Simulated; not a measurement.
# SnPt3: a trial structure relaxed, part 2 of 2

Aim: relax SnPt3 from this start, structure reported for this formula (Pm-3m, No. 221), and see where it ends.

DFT PBE, scalar-relativistic, plane waves, PAW.

**4. Full relaxation**

input.yaml

```yaml
crystal:
  lattice:
    - [4.0622821589, 0.0, 0.0]
    - [0.0, 4.0622821589, 0.0]
    - [0.0, 0.0, 4.0622821589]
  atoms:
    - { symbol: Sn, position: [0.0, 0.0, 0.0] }
    - { symbol: Pt, position: [0.0, 0.5, 0.5] }
    - { symbol: Pt, position: [0.5, 0.0, 0.5] }
    - { symbol: Pt, position: [0.5, 0.5, 0.0] }
basis:
  ecutwfc: 420
kpoints:
  mp_grid: { grid: [12, 12, 12] }
hamiltonian:
  xc: pbe
scf:
  occupations: { method: gaussian, width: 0.1 }
output:
  forces: true
  stress: true
  eigenvalues: true
relax:
  adjacent_minimum: "off"
  f_tol: 0.01
  max_steps: 80
  cell: { stress_tol: 0.05 }
```

Run with:

```sh
$ dft run input.yaml --threads 1 --pin off --max-ram 2560MiB --backend cpu --events-out ev --progress --plain --runs-dir out
```

Output, shortened:

```text
Warning: RAYON_NUM_THREADS=1 ignored (pool sized by the plan → 1); use --threads N
[...]
Pseudopotentials: kind: paw
Pseudopotential: Sn, paw, valence charge 14, recommended cutoff 420 eV (normal), Sn.paw
Pseudopotential: Pt, paw, valence charge 18, recommended cutoff 420 eV (normal), Pt.paw
Functional definition: PBE
[...]
Crystal: 4 atoms, lattice volume = 67.036 Å³
Basis set: ecut = 420 eV, 1357 PW (Γ), exchange–correlation on 60×60×60 points (8 copies of the dense FFT grid, shifted against one another)
Bands: 41, of which v1, the nominal top of the filled ones, is band 34 counted from 1 (33 counted from 0)
Symmetry: 48 space group operations
Space group: Pm-3m (ITA 221), of the structure as read, at distance tolerance 4.1e-5 Å
k-points: 84 of 1728
[...]
SCF iter   1: F=—  HF=-43594.734777 eV  |F-HF|=—  |Δ(HF+E_count)|=         —  Δρ=3.87e-3  dr2=1.05e-2  ethr=1.77e-3  ⟨swp⟩=6.3  Hψ=13164  notcnv=0  defer=1
[...]
       -0.000795       0.000000      -0.000000
        0.000000      -0.000795       0.000000
       -0.000000       0.000000      -0.000795
  P = ⅓ Tr σ = -0.0008 GPa (-0.008 kbar)
--- Band table (eV; the first three rows and the last of 84) ---
[...]
--- Relaxed structure (3 steps of the walk, 2 accepted, 1 SCFs on fresh bases) ---
  F+E_penalty+E_count = -43594.73470588 eV   max|allowed force component| = 6.061e-29 eV/Å   (the final SCF, on the basis selected at the relaxed cell)
  cell:  # Å, volume = 66.9640 Å³
    - [4.060820671364643, 3.209883240645393e-35, -3.209883240645393e-35]
    - [3.209883240645393e-35, 4.060820671364643, 0.0]
    - [-3.209883240645393e-35, 0.0, 4.060820671364643]
  atoms:
    - { symbol: Sn, position: [-9.881480578930115e-48, -2.3693095479025614e-47, 4.491582081331871e-49] }
    - { symbol: Pt, position: [-1.1228952738274837e-46, 0.49999999999999994, 0.49999999999999994] }
    - { symbol: Pt, position: [0.49999999999999994, 1.4485048346344654e-47, 0.49999999999999994] }
    - { symbol: Pt, position: [0.49999999999999994, 0.49999999999999994, 4.042556624014446e-48] }
```

Run time: 25 s. Hardware: 1 thread of Intel Xeon 6975P-C (Granite Rapids), shared host; peak memory 0.52 GiB.

The steps of the relaxation:

| step | E - E(step 1) (eV/cell) | largest force component (eV/Å) | pressure (GPa) | volume (Å³) |
| --- | --- | --- | --- | --- |
| 1 | 0.0000 | 0.0000 | -0.21 | 67.04 |
| 2 | 0.0001 | 0.0000 | 0.53 | 66.79 |
| 3 | -0.0001 | 0.0000 | 0.00 | 66.96 |
| 4 | 0.0000 | 0.0000 | 0.00 | 66.96 |

Step 1 is the start. Step 4 repeats the geometry before it on a plane-wave basis chosen anew for that cell, so its energy need not be comparable with the rows above. Step 2 was tried and not accepted.

|  | before | after | change |
| --- | --- | --- | --- |
| a (Å) | 4.062 | 4.061 | 0.0 % |
| b (Å) | 4.062 | 4.061 | 0.0 % |
| c (Å) | 4.062 | 4.061 | 0.0 % |
| volume (Å³/atom) | 16.76 | 16.74 | -0.1 % |
| shortest distance (Å) | 2.872 | 2.871 | 0.0 % |
| space group (0.01 Å) | Pm-3m | Pm-3m | same |

The run keeps the 48 symmetry operations of the start, so it could not have lowered the symmetry.

**5. Changed: mp_grid.grid [6, 6, 6], accuracy high, ecutwfc left out**

input.yaml

```yaml
crystal:
  lattice:
    - [4.0608206714, 0.0, 0.0]
    - [0.0, 4.0608206714, 0.0]
    - [0.0, 0.0, 4.0608206714]
  atoms:
    - { symbol: Sn, position: [0.0, 0.0, 0.0] }
    - { symbol: Pt, position: [0.0, 0.5, 0.5] }
    - { symbol: Pt, position: [0.5, 0.0, 0.5] }
    - { symbol: Pt, position: [0.5, 0.5, 0.0] }
kpoints:
  mp_grid: { grid: [6, 6, 6] }
hamiltonian:
  xc: pbe
scf:
  occupations: { method: gaussian, width: 0.1 }
output:
  forces: true
  eigenvalues: true
  stress: true
accuracy: high
```

Run with:

```sh
$ dft run input.yaml --threads 1 --pin off --max-ram 2560MiB --backend cpu --events-out ev --progress --plain --runs-dir out
```

Output, shortened:

```text
Warning: RAYON_NUM_THREADS=1 ignored (pool sized by the plan → 1); use --threads N
[...]
[... 4 set-up lines as earlier in the session ...]
[...]
Crystal: 4 atoms, lattice volume = 66.964 Å³
Basis set: ecut = 420 eV, 1357 PW (Γ), exchange–correlation on 64×64×64 points (8 copies of the dense FFT grid, shifted against one another)
Bands: 41, of which v1, the nominal top of the filled ones, is band 34 counted from 1 (33 counted from 0)
[... 2 set-up lines as earlier in the session ...]
k-points: 20 of 216
[...]
SCF iter   1: F=—  HF=-43594.736515 eV  |F-HF|=—  |Δ(HF+E_count)|=         —  Δρ=3.79e-3  dr2=1.05e-2  ethr=1.77e-3  ⟨swp⟩=6.2  Hψ=3136  notcnv=0  defer=1
[...]
SCF iter   8: F=-43594.736288 eV  HF=-43594.736288 eV  |F-HF|=2.91e-11  |Δ(HF+E_count)|=  2.91e-11  Δρ=1.14e-7  dr2=5.51e-12  ethr=1.00e-12  ⟨swp⟩=4.2  Hψ=2600  notcnv=0
[...]
SCF converged after 8 iterations
Free energy (F): -43594.736288 eV
[...]
E sigma→0 (E₀):  -43594.733350 eV
Entropy (-TS):   -0.005876 eV (-1.469 meV/atom)
Fermi energy:    20.551926 eV
[...]
--- Forces (eV/Å), atoms counted from 1 ---
  atom   1  Sn    -0.00000000    -0.00000000     0.00000000
  atom   2  Pt     0.00000000    -0.00000000    -0.00000000
  atom   3  Pt     0.00000000    -0.00000000     0.00000000
  atom   4  Pt     0.00000000     0.00000000    -0.00000000
[...]
--- Stress (GPa, compression-positive) ---
        0.025242       0.000000       0.000000
        0.000000       0.025242       0.000000
       -0.000000       0.000000       0.025242
  P = ⅓ Tr σ = 0.0252 GPa (0.252 kbar)
--- Band table (eV; the first three rows and the last of 20) ---
[...]
```

It took 1.6 s on 1 thread of Intel Xeon 6975P-C (Granite Rapids), shared host; peak memory 0.39 GiB.

```
    run     ending  energy change  pressure (GPa)  gap (eV)  force (eV/Å)  cycles   time
 step 4  converged              0             0.0      0.00          0.00       -   25 s
variant  converged  -0.4 meV/atom             0.0      0.00          0.00       8  1.6 s
```

Changing the k-point mesh and accuracy level hardly moves the energy: -0.4 meV/atom.

**6. Results**

This closing draws on all 2 parts. Changes of volume or cell count from the first structure of part 1.

Formation energies count from the elements, computed with the same settings in runs not shown here.

```
                          quantity                                                                      value
                              cell  a = 4.061 Å, b = 4.061 Å, c = 4.061 Å, α = 90.00°, β = 90.00°, γ = 90.00°
                       space group                                                            Pm-3m (No. 221)
                            volume                                                              16.74 Å³/atom
                   gap on the mesh                                                               none (metal)
formation energy from the elements                                                             -0.366 eV/atom
```

In words: The space group stayed Pm-3m, and from the first guess the volume went from 16.00 to 16.74 Å³/atom. With -0.37 eV/atom it lies under the elements, which doesn't yet make it stable against other compounds of them. Spin-orbit coupling is left out for Pt.
